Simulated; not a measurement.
Crystal: MnNiO2.

```
CELL_PARAMETERS angstrom
3.09444 0.00000 0.00000
0.00000 3.09444 0.00000
0.00000 0.00000 4.37409
ATOMIC_POSITIONS crystal
Ni 0.00000 0.00000 0.00000
Mn 0.50000 0.50000 0.50000
O 0.00000 0.00000 0.50000
O 0.50000 0.50000 0.00000
```

The cell comes from a database or a generator and needn't be the stable form of this composition.

Base run:

```yaml
Program: an electronic-structure code
Functional: PBE0
Potentials_or_basis: built-in PAW
Cutoff: "420 eV (not typed: the program's choice for these potentials)"
k_mesh: 6 × 6 × 4
Occupations: fermi-dirac, width 0.05 eV
Spin: collinear spin, ferromagnetic start
Starting_moments: "[1.0, 4.0, 0.0, 0.0] μB"
```

Its results: band gap on the k mesh 1.62 eV, indirect (least direct gap 2.41 eV); pressure -5.8 GPa; net moment 7.00 μB per cell; site moments Ni +1.76; Mn +4.27; O +0.23 μB.

**Question.** The run is repeated on the same cell with these changes: functional from PBE0 to HSE06. What comes out?

**Answer.** Band gap on the k mesh 0.91 eV, indirect (least direct gap 1.63 eV); pressure -5.8 GPa; net moment 7.00 μB per cell; site moments Ni +1.76; Mn +4.27; O +0.23 μB.

Caveats: the magnetic or orbital state may not be the lowest; only a ferromagnetic start was run, and an antiferromagnetic order may lie lower in energy; the PAW data sets come from PBE, with cores solved anew for the run's functional, which leaves a small shift of forces and pressure; the thresholds are loose for stress.

Wall times with 4 atoms in the input: PBE0 single point, 44 s; HSE06 band structure, 2.1 min. They ran on one NVIDIA H100 GPU, with 2 threads of AMD EPYC 7R13 (Zen 3). Each time covers all that its run computed. The hosts were shared, so the times are rough. The program was a development build.
